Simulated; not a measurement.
# CSe+ (doublet): PBE, BLYP, r2SCAN, B97M-V, PBE0, B3LYP, wB97M-V, B2PLYP over vertical gaps between states, def2-QZVPP

Aim: run CSe+ (doublet) with these functionals over vertical gaps between states, and hold them against the top wave-function level at the same points.

Program: an electronic-structure code, Gaussian basis. Level of theory: def2-QZVPP, all electrons in the functionals, frozen cores in the correlation of double hybrids and RPA. These are calculated values, not measurements.

The runs, in order: PBE, BLYP, r2SCAN, B97M-V, PBE0, B3LYP, wB97M-V, B2PLYP, at charge 1, doublet; charge 1, quartet.

4 further runs of the same task are left out: 4 set aside as unsound or not needed.

## (1) The system

The geometry is a PBE0/def2-TZVP stationary point (not a proven minimum). No spin-orbit coupling is included. The filled d shell of Se may be among the frozen orbitals whatever the setting's name suggests; the logs give the count.

2 atoms, charge 1, spin multiplicity 2.

Atoms are counted from 1 here; the program's logs count them from 0.

Bond lengths: C1–Se2 1.624 Å.

No dispersion term is added; B97M-V, wB97M-V hold VV10 nonlocal correlation. B3LYP takes the VWN-RPA correlation.

The geometry shown and the zero of energy belong to the point charge 1, doublet. The yardstick, RCCSD(T), and other wave-function levels (R restricted, U unrestricted, valence and pair active spaces) come from earlier runs.

## (2) PBE, charge 1, doublet

The input, in.yaml:

```yaml
crystal:
  periodic: [false, false, false]
  atoms:
    - {symbol: C, position_ang: [0.000000, 0.000000, 0.000000]}
    - {symbol: Se, position_ang: [0.000000, 0.000000, 1.624400]}
basis:
  gaussian: {orbitals: "def2-QZVPP.json"}
total_charge: 1
magnetization: {spin_polarized: true, initial_magnetization: 1}
hamiltonian: {xc: {name: PBE}}
output: {orbitals: {seedname: orbitals}}
```

Run with:

```bash
> dft run in.yaml --threads 1 --pin off --events-out ev --progress --plain --max-ram 2393MiB
```

What it wrote:

```text
Functional definition: PBE
  name "PBE"
  cite "Perdew, Burke & Ernzerhof, Phys. Rev. Lett. 77, 3865 (1996) doi:10.1103/PhysRevLett.77.3865"
  parent pbe
  parameter kappa = 0.804
  parameter beta = 0.06672455060314922
  exchange = pbe_x(kappa = kappa, mu = beta*pi^2/3)
  correlation = pbe_c(beta = beta)
663 factors; their error is unknown
mean field evaluation 1: about -66347.2678 eV, gradient 6.1e1 eV
mean field evaluation 2: about -66283.8043 eV, gradient 1.1e2 eV
mean field evaluation 4: about -66362.6064 eV, gradient 1.6e1 eV
mean field evaluation 8: about -66363.8232 eV, gradient 7.2e-2 eV
mean field evaluation 16: about -66363.8188 eV, gradient 2.4e-5 eV
mean field -66363.81875697 eV, -2438.8253563068 hartree, gradient 2.1e-5 eV, S^2 0.785115; 3 other end points of the search recorded, 0 dependent functions left out
reference -66363.81878938 eV, -2438.8253574978 hartree; 20, 19 occupied and 126, 127 virtual orbitals, 663 factors
Total energy: -66363.81878938 eV, -2438.8253574978 hartree
```

Wall time 6.5 s (1 thread of Arm Neoverse V1, shared host).

From the report: ⟨S²⟩ of the determinant 0.785 (pure doublet: 0.75).

## (3) PBE, charge 1, quartet

Edit in.yaml of step 2 so:

```diff
@@ -8,3 +8,3 @@
 total_charge: 1
-magnetization: {spin_polarized: true, initial_magnetization: 1}
+magnetization: {spin_polarized: true, initial_magnetization: 3}
 hamiltonian: {xc: {name: PBE}}
```

The command is unchanged.

What it wrote, cut to the lines that bear on the results:

```text
Functional definition: PBE
  name "PBE"
  cite "Perdew, Burke & Ernzerhof, Phys. Rev. Lett. 77, 3865 (1996) doi:10.1103/PhysRevLett.77.3865"
  parent pbe
[...]
663 factors; their error is unknown
[...]
mean field -66360.37816384 eV, -2438.6989168411 hartree, gradient 2.2e-5 eV, S^2 3.768164; 10 other end points of the search recorded, 0 dependent functions left out
reference -66360.37819969 eV, -2438.6989181585 hartree; 21, 18 occupied and 125, 128 virtual orbitals, 663 factors
Total energy: -66360.37819969 eV, -2438.6989181585 hartree
```

It took 19 s on 1 thread of Arm Neoverse V1, shared host.

From the report: ⟨S²⟩ of the determinant 3.768 (pure quartet: 3.75).

From charge 1, doublet: +79.3 kcal/mol.

## (4) BLYP, charge 1, doublet

Edit in.yaml of step 3 so:

```diff
@@ -8,4 +8,3 @@
 total_charge: 1
-magnetization: {spin_polarized: true, initial_magnetization: 3}
-hamiltonian: {xc: {name: PBE}}
-output: {orbitals: {seedname: orbitals}}
+magnetization: {spin_polarized: true, initial_magnetization: 1}
+hamiltonian: {xc: {name: BLYP}}
```

Same command.

What it wrote:

```text
Functional definition: BLYP
  name "BLYP"
  cite "Becke, Phys. Rev. A 38, 3098 (1988) doi:10.1103/PhysRevA.38.3098"
  cite "Lee, Yang & Parr, Phys. Rev. B 37, 785 (1988) doi:10.1103/PhysRevB.37.785"
  parameter beta = 0.0042
  parameter a = 0.04918
  parameter b = 0.132
  parameter c = 0.2533
  parameter d = 0.349
  exchange = b88_x(beta = beta)
  correlation = lyp_c(a = a, b = b, c = c, d = d)
663 factors; their error is unknown
mean field evaluation 1: about -66357.8731 eV, gradient 6.4e1 eV
mean field evaluation 2: about -66286.3717 eV, gradient 1.2e2 eV
mean field evaluation 4: about -66374.4950 eV, gradient 1.8e1 eV
mean field evaluation 8: about -66375.9884 eV, gradient 6.4e-2 eV
mean field evaluation 16: about -66375.9839 eV, gradient 2.3e-5 eV
mean field -66375.98394766 eV, -2439.2724188186 hartree, gradient 1.9e-5 eV, S^2 0.773802; 3 other end points of the search recorded, 0 dependent functions left out
reference -66375.98419225 eV, -2439.2724278072 hartree; 20, 19 occupied and 126, 127 virtual orbitals, 663 factors
Total energy: -66375.98419225 eV, -2439.2724278072 hartree
```

It took 7 s on 1 thread of Arm Neoverse V1, shared host.

From the report: ⟨S²⟩ of the determinant 0.774 (pure doublet: 0.75).

## (5) BLYP, charge 1, quartet

Edit in.yaml of step 4 so:

```diff
@@ -8,3 +8,3 @@
 total_charge: 1
-magnetization: {spin_polarized: true, initial_magnetization: 1}
+magnetization: {spin_polarized: true, initial_magnetization: 3}
 hamiltonian: {xc: {name: BLYP}}
```

Same command.

What it wrote, cut to the lines that bear on the results:

```text
Functional definition: BLYP
  name "BLYP"
  cite "Becke, Phys. Rev. A 38, 3098 (1988) doi:10.1103/PhysRevA.38.3098"
  cite "Lee, Yang & Parr, Phys. Rev. B 37, 785 (1988) doi:10.1103/PhysRevB.37.785"
[...]
663 factors; their error is unknown
[...]
mean field -66372.42987657 eV, -2439.1418091151 hartree, gradient 1.3e-5 eV, S^2 3.761343; 8 other end points of the search recorded, 0 dependent functions left out
reference -66372.43012739 eV, -2439.1418183325 hartree; 21, 18 occupied and 125, 128 virtual orbitals, 663 factors
Total energy: -66372.43012739 eV, -2439.1418183325 hartree
```

It took 18 s on 1 thread of Arm Neoverse V1, shared host.

From the report: ⟨S²⟩ of the determinant 3.761 (pure quartet: 3.75).

From charge 1, doublet: +82.0 kcal/mol.

## (6) r2SCAN, charge 1, doublet

Edit in.yaml of step 5 so:

```diff
@@ -8,3 +8,3 @@
 total_charge: 1
-magnetization: {spin_polarized: true, initial_magnetization: 3}
-hamiltonian: {xc: {name: BLYP}}
+magnetization: {spin_polarized: true, initial_magnetization: 1}
+hamiltonian: {xc: {name: r2SCAN}}
```

Launched as before.

What it wrote:

```text
Functional definition: r2SCAN
  name "r2SCAN"
  cite "Furness, Kaplan, Ning, Perdew & Sun, J. Phys. Chem. Lett. 11, 8208 (2020) doi:10.1021/acs.jpclett.0c02405"
  cite "Furness, Kaplan, Ning, Perdew & Sun, J. Phys. Chem. Lett. 11, 9248 (2020) doi:10.1021/acs.jpclett.0c03077"
  parent r2scan
  parameter k0 = 0.174
  parameter k1 = 0.065
  parameter a1 = 4.9479
  exchange = r2scan_x(k0 = k0, k1 = k1, a1 = a1)
  correlation = r2scan_c
663 factors; their error is unknown
mean field evaluation 1: about -66361.9211 eV, gradient 5.1e1 eV
mean field evaluation 2: about -66318.7875 eV, gradient 9.4e1 eV
mean field evaluation 4: about -66373.5500 eV, gradient 8.5e0 eV
mean field evaluation 8: about -66373.8345 eV, gradient 1.9e-1 eV
mean field evaluation 16: about -66373.8335 eV, gradient 1.4e-4 eV
mean field -66373.83349199 eV, -2439.1933910304 hartree, gradient 2.8e-5 eV, S^2 0.858246; 2 other end points of the search recorded, 0 dependent functions left out
reference -66373.83350380 eV, -2439.1933914644 hartree; 20, 19 occupied and 126, 127 virtual orbitals, 663 factors
Total energy: -66373.83350380 eV, -2439.1933914644 hartree
```

It took 10 s on 1 thread of Arm Neoverse V1, shared host.

From the report: ⟨S²⟩ of the determinant 0.858 (pure doublet: 0.75).

## (7) r2SCAN, charge 1, quartet

Edit in.yaml of step 6 so:

```diff
@@ -8,3 +8,3 @@
 total_charge: 1
-magnetization: {spin_polarized: true, initial_magnetization: 1}
+magnetization: {spin_polarized: true, initial_magnetization: 3}
 hamiltonian: {xc: {name: r2SCAN}}
```

Launched as before.

What it wrote, cut to the lines that bear on the results:

```text
Functional definition: r2SCAN
  name "r2SCAN"
  cite "Furness, Kaplan, Ning, Perdew & Sun, J. Phys. Chem. Lett. 11, 8208 (2020) doi:10.1021/acs.jpclett.0c02405"
  cite "Furness, Kaplan, Ning, Perdew & Sun, J. Phys. Chem. Lett. 11, 9248 (2020) doi:10.1021/acs.jpclett.0c03077"
  parent r2scan
[...]
663 factors; their error is unknown
[...]
mean field -66370.68811357 eV, -2439.0778005055 hartree, gradient 4.3e-5 eV, S^2 3.788178; 4 other end points of the search recorded, 0 dependent functions left out
reference -66370.68812636 eV, -2439.0778009754 hartree; 21, 18 occupied and 125, 128 virtual orbitals, 663 factors
Total energy: -66370.68812636 eV, -2439.0778009754 hartree
```

Run time: 22 s. Hardware: 1 thread of Arm Neoverse V1, shared host; peak memory 0.25 GiB.

From the report: ⟨S²⟩ of the determinant 3.788 (pure quartet: 3.75).

From charge 1, doublet: +72.5 kcal/mol.

## (8) B97M-V, charge 1, doublet

Edit in.yaml of step 7 so:

```diff
@@ -8,3 +8,3 @@
 total_charge: 1
-magnetization: {spin_polarized: true, initial_magnetization: 3}
-hamiltonian: {xc: {name: r2SCAN}}
+magnetization: {spin_polarized: true, initial_magnetization: 1}
+hamiltonian: {xc: {name: B97M-V}}
```

The command is unchanged.

What it wrote, cut to the lines that bear on the results:

```text
Functional definition: B97M-V
  name "B97M-V"
  cite "Mardirossian & Head-Gordon, J. Chem. Phys. 142, 074111 (2015) doi:10.1063/1.4907719"
  cite "Becke, J. Chem. Phys. 107, 8554 (1997) doi:10.1063/1.475007"
  cite "Vydrov & Van Voorhis, J. Chem. Phys. 133, 244103 (2010) doi:10.1063/1.3521275"
  # Of w^i u^j: cxij and so on, Table III.
[...]
  gx(w, u) = cx00 + cx01*u + cx02*u^2 + (cx10 + cx11*u)*w
  gss(w, u) = css00 + css02*u^2 + css10*w + (css32*w^3 + css42*w^4)*u^2
  gos(w, u) = cos00 + cos01*u + cos03*u^3 + cos10*w + cos32*w^3*u^2
[...]
      + integral(e_c_pw_mod_opposite_spin*gos(b97_w_opposite, b97_u_opposite)) + vv10(b, c)
663 factors; their error is unknown
[...]
mean field -66362.72982926 eV, -2438.7853389515 hartree, gradient 1.7e-5 eV, S^2 0.863288; 0 other end points of the search recorded, 0 dependent functions left out
reference -66362.72987621 eV, -2438.7853406769 hartree; 20, 19 occupied and 126, 127 virtual orbitals, 663 factors
Total energy: -66362.72987621 eV, -2438.7853406769 hartree
```

Wall time 10 s (1 thread of Arm Neoverse V1, shared host).

From the report: ⟨S²⟩ of the determinant 0.863 (pure doublet: 0.75).

## (9) B97M-V, charge 1, quartet

Edit in.yaml of step 8 so:

```diff
@@ -8,3 +8,3 @@
 total_charge: 1
-magnetization: {spin_polarized: true, initial_magnetization: 1}
+magnetization: {spin_polarized: true, initial_magnetization: 3}
 hamiltonian: {xc: {name: B97M-V}}
```

The command is unchanged.

What it wrote, cut to the lines that bear on the results:

```text
Functional definition: B97M-V
  name "B97M-V"
  cite "Mardirossian & Head-Gordon, J. Chem. Phys. 142, 074111 (2015) doi:10.1063/1.4907719"
  cite "Becke, J. Chem. Phys. 107, 8554 (1997) doi:10.1063/1.475007"
  cite "Vydrov & Van Voorhis, J. Chem. Phys. 133, 244103 (2010) doi:10.1063/1.3521275"
  # Of w^i u^j: cxij and so on, Table III.
[...]
  gx(w, u) = cx00 + cx01*u + cx02*u^2 + (cx10 + cx11*u)*w
  gss(w, u) = css00 + css02*u^2 + css10*w + (css32*w^3 + css42*w^4)*u^2
  gos(w, u) = cos00 + cos01*u + cos03*u^3 + cos10*w + cos32*w^3*u^2
[...]
      + integral(e_c_pw_mod_opposite_spin*gos(b97_w_opposite, b97_u_opposite)) + vv10(b, c)
663 factors; their error is unknown
[...]
mean field -66359.51256501 eV, -2438.6671066708 hartree, gradient 4.9e-5 eV, S^2 3.796316; 6 other end points of the search recorded, 0 dependent functions left out
reference -66359.51261614 eV, -2438.6671085498 hartree; 21, 18 occupied and 125, 128 virtual orbitals, 663 factors
Total energy: -66359.51261614 eV, -2438.6671085498 hartree
```

It took 50 s on 1 thread of Arm Neoverse V1, shared host; peak memory 0.31 GiB.

From the report: ⟨S²⟩ of the determinant 3.796 (pure quartet: 3.75).

From charge 1, doublet: +74.2 kcal/mol.

## (10) PBE0, charge 1, doublet

Edit in.yaml of step 9 so:

```diff
@@ -8,3 +8,4 @@
 total_charge: 1
-magnetization: {spin_polarized: true, initial_magnetization: 3}
-hamiltonian: {xc: {name: B97M-V}}
+magnetization: {spin_polarized: true, initial_magnetization: 1}
+hamiltonian: {xc: {name: PBE0}}
+output: {orbitals: {seedname: orbitals}}
```

Launched as before.

What it wrote:

```text
Functional definition: PBE0
  name "PBE0"
  cite "Adamo & Barone, J. Chem. Phys. 110, 6158 (1999) doi:10.1063/1.478522"
  cite "Perdew, Burke & Ernzerhof, Phys. Rev. Lett. 77, 3865 (1996) doi:10.1103/PhysRevLett.77.3865"
  parent pbe
  parameter a = 0.25
  parameter kappa = 0.804
  parameter beta = 0.06672455060314922
  exchange = (1 - a)*pbe_x(kappa = kappa, mu = beta*pi^2/3) + a*exact_x
  correlation = pbe_c(beta = beta)
725 factors; their error is unknown
mean field evaluation 1: about -66357.2458 eV, gradient 4.3e1 eV
mean field evaluation 2: about -66331.3293 eV, gradient 7.6e1 eV
mean field evaluation 4: about -66365.2779 eV, gradient 5.4e0 eV
mean field evaluation 8: about -66365.3526 eV, gradient 2.1e-1 eV
mean field evaluation 16: about -66365.5560 eV, gradient 2.4e-5 eV
mean field -66365.55595963 eV, -2438.8891973269 hartree, gradient 2.4e-5 eV, S^2 0.847228; 2 other end points of the search recorded, 0 dependent functions left out
reference -66365.55598385 eV, -2438.8891982170 hartree; 20, 19 occupied and 126, 127 virtual orbitals, 725 factors
Total energy: -66365.55598385 eV, -2438.8891982170 hartree
```

Wall time 5.5 s (1 thread of Arm Neoverse V1, shared host); peak memory 0.26 GiB.

From the report: ⟨S²⟩ of the determinant 0.847 (pure doublet: 0.75).

(Continued in part 2 of 2.)
